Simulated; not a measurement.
**Sb: energies, forces and stress near the listed structure**

A set of self-consistent runs on Sb under further strains and shifts, swapped elements, distortions that keep the symmetry, other functionals, to map its energy surface near the listed cell.

Method: DFT PBE, scalar-relativistic, plane waves, PAW.

1 further run of the same task is left out (set aside as unsound or not needed).

## (1) The system as given

Symmetry: Pm-3m, No. 221, cubic system. Conventional cell: a = 3.160 Å, b = 3.160 Å, c = 3.160 Å, α = 90.00°, β = 90.00°, γ = 90.00°. Sb (site symmetry m-3m) is surrounded by 6 Sb at 3.16 Å.

As a file:

```cif
data_structure
_symmetry_space_group_name_H-M 'Pm-3m'
_symmetry_Int_Tables_number 221
_cell_length_a 3.1600
_cell_length_b 3.1600
_cell_length_c 3.1600
_cell_angle_alpha 90.000
_cell_angle_beta 90.000
_cell_angle_gamma 90.000
_cell_volume 31.55
loop_
_atom_site_label
_atom_site_type_symbol
_atom_site_symmetry_multiplicity
_atom_site_Wyckoff_symbol
_atom_site_fract_x
_atom_site_fract_y
_atom_site_fract_z
_atom_site_occupancy
Sb1 Sb 1 a 0.00000 0.00000 0.00000 1
```

The structure comes from the Crystallography Open Database.

## (2) One element swapped, cell strained: Sb → As, first probe

The change: As takes all sites of Sb, and lengths are scaled by 0.914 as a first guess of the size; strain xx, yy, zz, yz, xz, xy = +0.2, +0.2, +0.2, +0.0, +0.0, +0.0 %.

input.yaml reads:

```yaml
crystal:
  lattice:
    - [2.8936615597, 0.0, 0.0]
    - [0.0, 2.8936615597, 0.0]
    - [0.0, 0.0, 2.8936615597]
  atoms:
    - { symbol: As, position: [0.0, 0.0, 0.0] }
basis:
  ecutwfc: 420
kpoints:
  mp_grid: { grid: [6, 6, 6] }
hamiltonian:
  xc: pbe
scf:
  occupations: { method: gaussian, width: 0.1 }
output:
  forces: true
  stress: true
  eigenvalues: true
```

Started as:

```bash
$ dft run input.yaml --threads 1 --pin off --max-ram 1331MiB --backend cpu --events-out ev --progress --plain --runs-dir out
```

Standard output (excerpt; [...] marks lines left out):

```text
Warning: RAYON_NUM_THREADS=1 ignored (pool sized by the plan → 1); use --threads N
[...]
Pseudopotentials: kind: paw
Pseudopotential: As, paw, valence charge 15, recommended cutoff 420 eV (normal), As.paw
Functional definition: PBE
[...]
Crystal: 1 atoms, lattice volume = 24.229 Å³
Basis set: ecut = 420 eV, 461 PW (Γ), exchange–correlation on 40×40×40 points (8 copies of the dense FFT grid, shifted against one another)
Bands: 12, of which v1, the nominal top of the filled ones, is band 8 counted from 1 (7 counted from 0)
Symmetry: 48 space group operations
Space group: Pm-3m (ITA 221), of the structure as read, at distance tolerance 2.9e-5 Å
k-points: 20 of 216
[...]
SCF iter   1: F=—  HF=-4855.951105 eV  |F-HF|=—  |Δ(HF+E_count)|=         —  Δρ=1.64e-3  dr2=9.34e-4  ethr=1.77e-3  ⟨swp⟩=5.5  Hψ=1435  notcnv=0
[...]
SCF iter   6: F=-4855.950961 eV  HF=-4855.950961 eV  |F-HF|=1.58e-9  |Δ(HF+E_count)|=   1.88e-8  Δρ=1.55e-6  dr2=7.35e-10  ethr=1.38e-10  ⟨swp⟩=3.1  Hψ=876  notcnv=0
[...]
SCF converged after 6 iterations
Free energy (F): -4855.950961 eV
[...]
E sigma→0 (E₀):  -4855.950396 eV
Entropy (-TS):   -0.001131 eV (-1.131 meV/atom)
Fermi energy:    8.789360 eV
[...]
--- Forces (eV/Å), atoms counted from 1 ---
  atom   1  As    -0.00000000    -0.00000000     0.00000000
[...]
--- Stress (GPa, compression-positive) ---
       -8.363021      -0.000000       0.000000
       -0.000000      -8.363021       0.000000
        0.000000       0.000000      -8.363021
  P = ⅓ Tr σ = -8.3630 GPa (-83.630 kbar)
--- Band table (eV; the first three rows and the last of 20) ---
  k-point 0: bands = ["-27.3029", "-27.3029", "-27.2534", "-27.2534", "-27.2534", "-4.8024", "11.9395", "11.9395", "11.9395", "16.9293", "16.9293", "17.4323"]
[...]
```

Run time: 1.5 s. Hardware: 1 thread of an x86-64 CPU, shared host; peak memory 0.28 GiB.

## (3) One element swapped, cell strained: Sb → As

input.yaml, as its differences from that of step 2:

```diff
@@ -10,3 +10,3 @@
 kpoints:
-  mp_grid: { grid: [6, 6, 6] }
+  mp_grid: { grid: [14, 14, 14] }
 hamiltonian:
@@ -19 +19,2 @@
   eigenvalues: true
+  populations: true
```

Started as:

```bash
$ dft run input.yaml --threads 1 --pin off --max-ram 1331MiB --backend cpu --events-out ev --progress --plain --runs-dir out
```

Standard output (excerpt; [...] marks lines left out):

```text
Warning: RAYON_NUM_THREADS=1 ignored (pool sized by the plan → 1); use --threads N
[...]
Pseudopotentials: kind: paw
Pseudopotential: As, paw, valence charge 15, recommended cutoff 420 eV (normal), As.paw
Functional definition: PBE
[...]
Crystal: 1 atoms, lattice volume = 24.229 Å³
Basis set: ecut = 420 eV, 461 PW (Γ), exchange–correlation on 40×40×40 points (8 copies of the dense FFT grid, shifted against one another)
Bands: 12, of which v1, the nominal top of the filled ones, is band 8 counted from 1 (7 counted from 0)
Symmetry: 48 space group operations
Space group: Pm-3m (ITA 221), of the structure as read, at distance tolerance 2.9e-5 Å
k-points: 120 of 2744
[...]
SCF iter   1: F=—  HF=-4855.895303 eV  |F-HF|=—  |Δ(HF+E_count)|=         —  Δρ=7.99e-4  dr2=1.87e-4  ethr=1.77e-3  ⟨swp⟩=5.2  Hψ=8620  notcnv=0
[...]
SCF iter   6: F=-4855.895360 eV  HF=-4855.895360 eV  |F-HF|=4.92e-10  |Δ(HF+E_count)|=  7.30e-10  Δρ=1.37e-6  dr2=5.67e-10  ethr=2.80e-10  ⟨swp⟩=2.9  Hψ=5623  notcnv=0
[...]
SCF converged after 6 iterations
Free energy (F): -4855.895360 eV
[...]
E sigma→0 (E₀):  -4855.894230 eV
Entropy (-TS):   -0.002261 eV (-2.261 meV/atom)
Fermi energy:    8.453626 eV
[...]
--- Forces (eV/Å), atoms counted from 1 ---
  atom   1  As    -0.00000000     0.00000000     0.00000000
[...]
--- Stress (GPa, compression-positive) ---
       -9.293095      -0.000000       0.000000
       -0.000000      -9.293095       0.000000
        0.000000       0.000000      -9.293095
  P = ⅓ Tr σ = -9.2931 GPa (-92.931 kbar)
--- Band table (eV; the first three rows and the last of 120) ---
  k-point 0: bands = ["-27.3511", "-27.3511", "-27.3015", "-27.3015", "-27.3015", "-4.8198", "11.9217", "11.9217", "11.9217", "16.9196", "16.9196", "17.4161"]
[...]
--- Löwdin populations: 1 site ---
  site symbol       q [e]
     0     As     14.9722
  spilling = 0.001854 (of n_electrons = 15.000000)
```

Wall time 5.7 s (1 thread of an x86-64 CPU, shared host); peak memory 0.32 GiB.

By site:

```csv
atom,Löwdin electrons
As1,14.97
```

## (4) A change within a subgroup

What differs from the listed cell: strain xx, yy, zz, yz, xz, xy = -2.7, -2.7, -2.7, +1.0, +1.0, -1.0 %.

input.yaml reads:

```yaml
crystal:
  lattice:
    - [3.0758808, -0.0316, 0.0316]
    - [-0.0316, 3.0758808, 0.0316]
    - [0.0316, 0.0316, 3.0758808]
  atoms:
    - { symbol: Sb, position: [0.0, 0.0, 0.0] }
basis:
  ecutwfc: 420
kpoints:
  mp_grid: { grid: [12, 12, 12] }
hamiltonian:
  xc: pbe
scf:
  occupations: { method: gaussian, width: 0.1 }
output:
  forces: true
  stress: true
  eigenvalues: true
```

Started as:

```bash
$ dft run input.yaml --threads 1 --pin off --max-ram 1331MiB --backend cpu --events-out ev --progress --plain --runs-dir out
```

Standard output (excerpt; [...] marks lines left out):

```text
Warning: RAYON_NUM_THREADS=1 ignored (pool sized by the plan → 1); use --threads N
[...]
Pseudopotentials: kind: paw
Pseudopotential: Sb, paw, valence charge 15, recommended cutoff 420 eV (normal), Sb.paw
Functional definition: PBE
[...]
Crystal: 1 atoms, lattice volume = 29.092 Å³
Basis set: ecut = 420 eV, 575 PW (Γ), exchange–correlation on 48×48×48 points (8 copies of the dense FFT grid, shifted against one another)
Bands: 12, of which v1, the nominal top of the filled ones, is band 8 counted from 1 (7 counted from 0)
Symmetry: 12 space group operations
Space group: R-3m (ITA 166), of the structure as read, at distance tolerance 3.1e-5 Å
k-points: 189 of 1728
[...]
SCF iter   1: F=—  HF=-6484.421101 eV  |F-HF|=—  |Δ(HF+E_count)|=         —  Δρ=7.15e-4  dr2=6.32e-5  ethr=1.77e-3  ⟨swp⟩=5.1  Hψ=13326  notcnv=0
[...]
SCF iter   6: F=-6484.420471 eV  HF=-6484.420471 eV  |F-HF|=4.26e-9  |Δ(HF+E_count)|=   2.82e-8  Δρ=5.06e-6  dr2=3.35e-9  ethr=2.80e-10  ⟨swp⟩=4.6  Hψ=9711  notcnv=0
[...]
SCF converged after 6 iterations
Free energy (F): -6484.420471 eV
[...]
E sigma→0 (E₀):  -6484.418571 eV
Entropy (-TS):   -0.003799 eV (-3.799 meV/atom)
Fermi energy:    10.465082 eV
[...]
--- Forces (eV/Å), atoms counted from 1 ---
  atom   1  Sb     0.00000000    -0.00000000     0.00000000
[...]
--- Stress (GPa, compression-positive) ---
        1.940846       0.246087      -0.246087
        0.246087       1.940846      -0.246087
       -0.246087      -0.246087       1.940846
  P = ⅓ Tr σ = 1.9408 GPa (19.408 kbar)
--- Band table (eV; the first three rows and the last of 189) ---
  k-point 0: bands = ["-18.8745", "-18.8745", "-18.6841", "-18.6841", "-18.6815", "-2.2200", "13.6054", "13.7480", "13.7480", "17.5162", "17.5162", "18.7763"]
[...]
```

Run time: 7.7 s. Hardware: 1 thread of an x86-64 CPU, shared host; peak memory 0.36 GiB.

## (5) A distortion that keeps the symmetry

What differs from the listed cell: strain xx, yy, zz, yz, xz, xy = +3.1, +3.1, +3.1, +0.0, +0.0, +0.0 %.

input.yaml reads:

```yaml
crystal:
  lattice:
    - [3.2569804, 0.0, 0.0]
    - [0.0, 3.2569804, 0.0]
    - [0.0, 0.0, 3.2569804]
  atoms:
    - { symbol: Sb, position: [0.0, 0.0, 0.0] }
basis:
  ecutwfc: 420
kpoints:
  mp_grid: { grid: [14, 14, 14] }
hamiltonian:
  xc: pbe
scf:
  occupations: { method: gaussian, width: 0.1 }
output:
  forces: true
  stress: true
  eigenvalues: true
  populations: true
```

Started as:

```bash
$ dft run input.yaml --threads 1 --pin off --max-ram 1331MiB --backend cpu --events-out ev --progress --plain --runs-dir out
```

Standard output (excerpt; [...] marks lines left out):

```text
Warning: RAYON_NUM_THREADS=1 ignored (pool sized by the plan → 1); use --threads N
[...]
Pseudopotentials: kind: paw
Pseudopotential: Sb, paw, valence charge 15, recommended cutoff 420 eV (normal), Sb.paw
Functional definition: PBE
[...]
Crystal: 1 atoms, lattice volume = 34.550 Å³
Basis set: ecut = 420 eV, 691 PW (Γ), exchange–correlation on 48×48×48 points (8 copies of the dense FFT grid, shifted against one another)
Bands: 12, of which v1, the nominal top of the filled ones, is band 8 counted from 1 (7 counted from 0)
Symmetry: 48 space group operations
Space group: Pm-3m (ITA 221), of the structure as read, at distance tolerance 3.3e-5 Å
k-points: 120 of 2744
[...]
SCF iter   1: F=—  HF=-6484.357948 eV  |F-HF|=—  |Δ(HF+E_count)|=         —  Δρ=6.18e-4  dr2=7.57e-5  ethr=1.77e-3  ⟨swp⟩=5.2  Hψ=8536  notcnv=0
[...]
SCF iter   6: F=-6484.357323 eV  HF=-6484.357323 eV  |F-HF|=1.30e-10  |Δ(HF+E_count)|=   3.14e-9  Δρ=7.37e-7  dr2=1.04e-10  ethr=5.89e-11  ⟨swp⟩=4.2  Hψ=6053  notcnv=0
[...]
SCF converged after 6 iterations
Free energy (F): -6484.357323 eV
[...]
E sigma→0 (E₀):  -6484.356002 eV
Entropy (-TS):   -0.002641 eV (-2.641 meV/atom)
Fermi energy:    7.809687 eV
[...]
--- Forces (eV/Å), atoms counted from 1 ---
  atom   1  Sb    -0.00000000     0.00000000     0.00000000
[...]
--- Stress (GPa, compression-positive) ---
       -5.542465      -0.000000       0.000000
        0.000000      -5.542465       0.000000
        0.000000       0.000000      -5.542465
  P = ⅓ Tr σ = -5.5425 GPa (-55.425 kbar)
--- Band table (eV; the first three rows and the last of 120) ---
  k-point 0: bands = ["-21.1567", "-21.1567", "-21.0549", "-21.0549", "-21.0549", "-3.4831", "10.7653", "10.7653", "10.7653", "14.8135", "14.8135", "15.2725"]
[...]
--- Löwdin populations: 1 site ---
  site symbol       q [e]
     0     Sb     14.9726
  spilling = 0.001825 (of n_electrons = 15.000000)
```

Run time: 7.4 s. Hardware: 1 thread of an x86-64 CPU, shared host; peak memory 0.34 GiB.

By site:

```
atom  Löwdin electrons
 Sb1             14.97
```

## (6) One element swapped, cell strained: Sb → N, first probe

Against the listed cell: N takes all sites of Sb, and lengths are scaled by 0.706 as a first guess of the size; strain xx, yy, zz, yz, xz, xy = -3.0, -3.0, -3.0, +0.0, +0.0, +0.0 %.

input.yaml reads:

```yaml
crystal:
  lattice:
    - [2.1655089433, 0.0, 0.0]
    - [0.0, 2.1655089433, 0.0]
    - [0.0, 0.0, 2.1655089433]
  atoms:
    - { symbol: "N", position: [0.0, 0.0, 0.0] }
basis:
  ecutwfc: 420
kpoints:
  mp_grid: { grid: [8, 8, 8] }
hamiltonian:
  xc: pbe
scf:
  occupations: { method: gaussian, width: 0.1 }
output:
  forces: true
  stress: true
  eigenvalues: true
```

Started as:

```bash
$ dft run input.yaml --threads 1 --pin off --max-ram 1331MiB --backend cpu --events-out ev --progress --plain --runs-dir out
```

Standard output (excerpt; [...] marks lines left out):

```text
[...]
SCF converged after 6 iterations
Free energy (F): -380.020103 eV
[...]
E sigma→0 (E₀):  -380.017081 eV
Entropy (-TS):   -0.006043 eV (-6.043 meV/atom)
Fermi energy:    3.783894 eV
[...]
--- Forces (eV/Å), atoms counted from 1 ---
  atom   1  N     -0.00000000     0.00000000    -0.00000000
[...]
--- Stress (GPa, compression-positive) ---
      -39.221569      -0.000000       0.000000
       -0.000000     -39.221569       0.000000
        0.000000       0.000000     -39.221569
  P = ⅓ Tr σ = -39.2216 GPa (-392.216 kbar)
--- Band table (eV; the first three rows and the last of 35) ---
  k-point 0: bands = ["-13.2298", "6.5421", "6.5421", "6.5421", "19.3950", "26.5693", "26.5693"]
[...]
```

It took 1.3 s on 1 thread of an x86-64 CPU, shared host; peak memory 0.26 GiB.

[end of part 1 of 2]
